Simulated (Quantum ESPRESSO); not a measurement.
# SrMg3 (P-6m2) in Quantum ESPRESSO: reference runs, part 2 of 2

Quantum ESPRESSO 7.5.

## (3) Single point, PBE (atoms moved at random, drawn with an rms of 0.05 Å)

File pw.in:

```
&CONTROL
  calculation = 'scf'
  prefix = 'pwscf'
  outdir = './tmp'
  pseudo_dir = './pseudo'
  tprnfor = .true.
  tstress = .true.
  disk_io = 'nowf'
/
&SYSTEM
  ibrav = 0
  nat = 4
  ntyp = 2
  ecutwfc = 55
  ecutrho = 440
  nbnd = 14
  occupations = 'smearing'
  smearing = 'fd'
  degauss = 0.00367493
/
&ELECTRONS
  conv_thr = 8d-10
  electron_maxstep = 120
  mixing_beta = 0.5
/
ATOMIC_SPECIES
Sr    87.6200 Sr_pbe_v1.uspp.F.UPF
Mg    24.3050 Mg.pbe-n-kjpaw_psl.0.3.0.UPF
CELL_PARAMETERS angstrom
   3.5686817661    0.0000000000    0.0000000000
  -1.7843408831    3.0905690675    0.0000000000
   0.0000000000    0.0000000000   10.9423930000
ATOMIC_POSITIONS crystal
Sr     0.6721290000    0.3302290000    0.5006590000
Mg     0.0035920000   -0.0012740000    0.7734790000
Mg     0.0060130000    0.0166140000    0.2229990000
Mg     0.6661830000    0.3225100000    0.0011680000
K_POINTS automatic
9 9 3 0 0 0
```

Potentials or basis: SSSP 1.3 efficiency PBE.

The run is started by

```console
$ OMP_NUM_THREADS=1 pw.x -in pw.in > pw.out
```

pw.out:

```text
This program is part of the open-source Quantum ESPRESSO suite
     for quantum simulation of materials; please cite
         "P. Giannozzi et al., J. Phys.:Condens. Matter 21 395502 (2009);
         "P. Giannozzi et al., J. Phys.:Condens. Matter 29 465901 (2017);
         "P. Giannozzi et al., J. Chem. Phys. 152 154105 (2020);
     in publications or presentations arising from this work. More details at

     file Mg.pbe-n-kjpaw_psl.0.3.0.UPF: wavefunction(s)  3S renormalized

     G-vector sticks info
     --------------------
     sticks:   dense  smooth     PW     G-vecs:    dense   smooth      PW
     Sum        1381     685    199               126967    44869    7163

     Using Slab Decomposition

     bravais-lattice index     =            0
     lattice parameter (alat)  =       6.7438  a.u.
     unit-cell volume          =     814.4327 (a.u.)^3
     number of atoms/cell      =            4
     number of atomic types    =            2
     number of electrons       =        16.00
     number of Kohn-Sham states=           14
     kinetic-energy cutoff     =      55.0000  Ry
     charge density cutoff     =     440.0000  Ry
     scf convergence threshold =      8.0E-10
     mixing beta               =       0.5000
     number of iterations used =            8  plain     mixing
     Exchange-correlation= SLA  PW   PBX  PBC
                           (   1   4   3   4   0   0   0)

     celldm(1)=   6.743831  celldm(2)=   0.000000  celldm(3)=   0.000000
     celldm(4)=   0.000000  celldm(5)=   0.000000  celldm(6)=   0.000000

     crystal axes: (cart. coord. in units of alat)
               a(1) = (   1.000000   0.000000   0.000000 )
               a(2) = (  -0.500000   0.866025   0.000000 )
               a(3) = (   0.000000   0.000000   3.066228 )

     reciprocal axes: (cart. coord. in units 2 pi/alat)
               b(1) = (  1.000000  0.577350 -0.000000 )
               b(2) = (  0.000000  1.154701  0.000000 )
               b(3) = (  0.000000 -0.000000  0.326134 )

     PseudoPot. # 1 for Sr read from file:
     Sr_pbe_v1.uspp.F.UPF
     Pseudo is Ultrasoft + core correction, Zval = 10.0
     Generated by new atomic code, or converted to UPF format
     Using radial grid of  883 points,  6 beta functions with:
                l(1) =   0
                l(2) =   0
                l(3) =   1
                l(4) =   1
                l(5) =   2
                l(6) =   2
     Q(r) pseudized with  6 coefficients,  rinner =    1.400   1.400   1.400
                                                       1.400   1.400

     PseudoPot. # 2 for Mg read from file:
     Mg.pbe-n-kjpaw_psl.0.3.0.UPF
     Pseudo is Projector augmented-wave + core cor, Zval =  2.0
     Generated using "atomic" code by A. Dal Corso  v.5.0.99 svn rev. 10869
     Shape of augmentation charge: PSQ
     Using radial grid of 1129 points,  4 beta functions with:
                l(1) =   0
                l(2) =   0
                l(3) =   1
                l(4) =   1
     Q(r) pseudized with 0 coefficients

     atomic species   valence    mass     pseudopotential
     Sr               10.00    87.62000     Sr( 1.00)
     Mg                2.00    24.30500     Mg( 1.00)

     No symmetry found

   Cartesian axes

     site n.     atom                  positions (alat units)
         1        Sr     tau(   1) = (   0.5070145   0.2859867   1.5351348  )
         2        Mg     tau(   2) = (   0.0042290  -0.0011033   2.3716632  )
         3        Mg     tau(   3) = (  -0.0022940   0.0143881   0.6837658  )
         4        Mg     tau(   4) = (   0.5049280   0.2793019   0.0035814  )

     number of k points=   122  Fermi-Dirac smearing, width (Ry)=  0.0037

     Number of k-points >= 100: set verbosity='high' to print them.

     Dense  grid:   126967 G-vectors     FFT dimensions: (  45,  45, 144)

     Smooth grid:    44869 G-vectors     FFT dimensions: (  32,  32, 100)

     Initial potential from superposition of free atoms

     starting charge      15.9636, renormalised to      16.0000

     negative rho (up, down):  6.328E-02 0.000E+00
     Starting wfcs are   25 randomized atomic wfcs

     Self-consistent Calculation

     iteration #  1     ecut=    55.00 Ry     beta= 0.50
     Davidson diagonalization with overlap
     ethr =  1.00E-02,  avg # of iterations =  3.0

     negative rho (up, down):  6.392E-02 0.000E+00

     total energy              =    -170.82794745 Ry
     estimated scf accuracy    <       0.21262893 Ry

     iteration #  2     ecut=    55.00 Ry     beta= 0.50
     Davidson diagonalization with overlap
     ethr =  1.33E-03,  avg # of iterations =  5.0

     negative rho (up, down):  6.389E-02 0.000E+00

     total energy              =    -170.68544597 Ry
     estimated scf accuracy    <       3.59430347 Ry
[... 82 lines left out ...]
     iteration # 12     ecut=    55.00 Ry     beta= 0.50
     Davidson diagonalization with overlap
     ethr =  2.12E-11,  avg # of iterations =  7.0

     negative rho (up, down):  6.520E-02 0.000E+00

     total energy              =    -170.94790772 Ry
     estimated scf accuracy    <          1.7E-09 Ry

     iteration # 13     ecut=    55.00 Ry     beta= 0.50
     Davidson diagonalization with overlap
     ethr =  1.05E-11,  avg # of iterations =  1.1

     negative rho (up, down):  6.520E-02 0.000E+00

     End of self-consistent calculation

     Number of k-points >= 100: set verbosity='high' to print the bands.

     the Fermi energy is     4.2445 ev

!    total energy              =    -170.94790772 Ry
     estimated scf accuracy    <          1.1E-11 Ry
     smearing contrib. (-TS)   =      -0.00201234 Ry
     internal energy E=F+TS    =    -170.94589538 Ry

     The total energy is F=E-TS. E is the sum of the following terms:
     one-electron contribution =     -53.38011393 Ry
     hartree contribution      =      29.91086889 Ry
     xc contribution           =     -22.90399234 Ry
     ewald contribution        =     -30.70710398 Ry
     one-center paw contrib.   =     -93.86555402 Ry

     convergence has been achieved in  13 iterations

     negative rho (up, down):  6.520E-02 0.000E+00

     Forces acting on atoms (cartesian axes, Ry/au):

     atom    1 type  1   force =    -0.00050621    0.00066928   -0.00212605
     atom    2 type  2   force =     0.00013900   -0.00042125    0.00197590
     atom    3 type  2   force =     0.00088944   -0.00192291    0.00326190
     atom    4 type  2   force =    -0.00052223    0.00167488   -0.00311175

     Total force =     0.006100     Total SCF correction =     0.000006

     Computing stress (Cartesian axis) and pressure

     negative rho (up, down):  6.520E-02 0.000E+00
          total   stress  (Ry/bohr**3)                   (kbar)     P=       -0.06
   0.00002733  -0.00000404   0.00000098            4.02       -0.59        0.14
  -0.00000404   0.00000909  -0.00000174           -0.59        1.34       -0.26
   0.00000098  -0.00000174  -0.00003759            0.14       -0.26       -5.53

=------------------------------------------------------------------------------=
   JOB DONE.
=------------------------------------------------------------------------------=
```

It took 2.4 min on 1 thread of Intel Xeon Platinum 8488C (Sapphire Rapids), shared host; peak memory 0.62 GiB.

What came out:

```yaml
Free_energy: -2325.8648 eV
Pressure: 0.0 GPa
Largest_force: 0.100 eV/Å
Band_gap_on_the_k_mesh: none (metal or under the smearing width)
```

Forces on the atoms (eV/Å):
```
Sr  -0.013  0.017 -0.055
Mg   0.004 -0.011  0.051
Mg   0.023 -0.049  0.084
Mg  -0.013  0.043 -0.080
```

Stress tensor (GPa, compression positive):
```
 0.40 -0.06  0.01
-0.06  0.13 -0.03
 0.01 -0.03 -0.55
```

Levels at points of the mesh, in eV from the Fermi level:
```tsv
k point	band 6	band 7	band 8	band 9	band 10	band 11
(0.00, 0.00, 0.00)	-4.46	-3.69	-0.84	-0.38	3.00	3.15
```
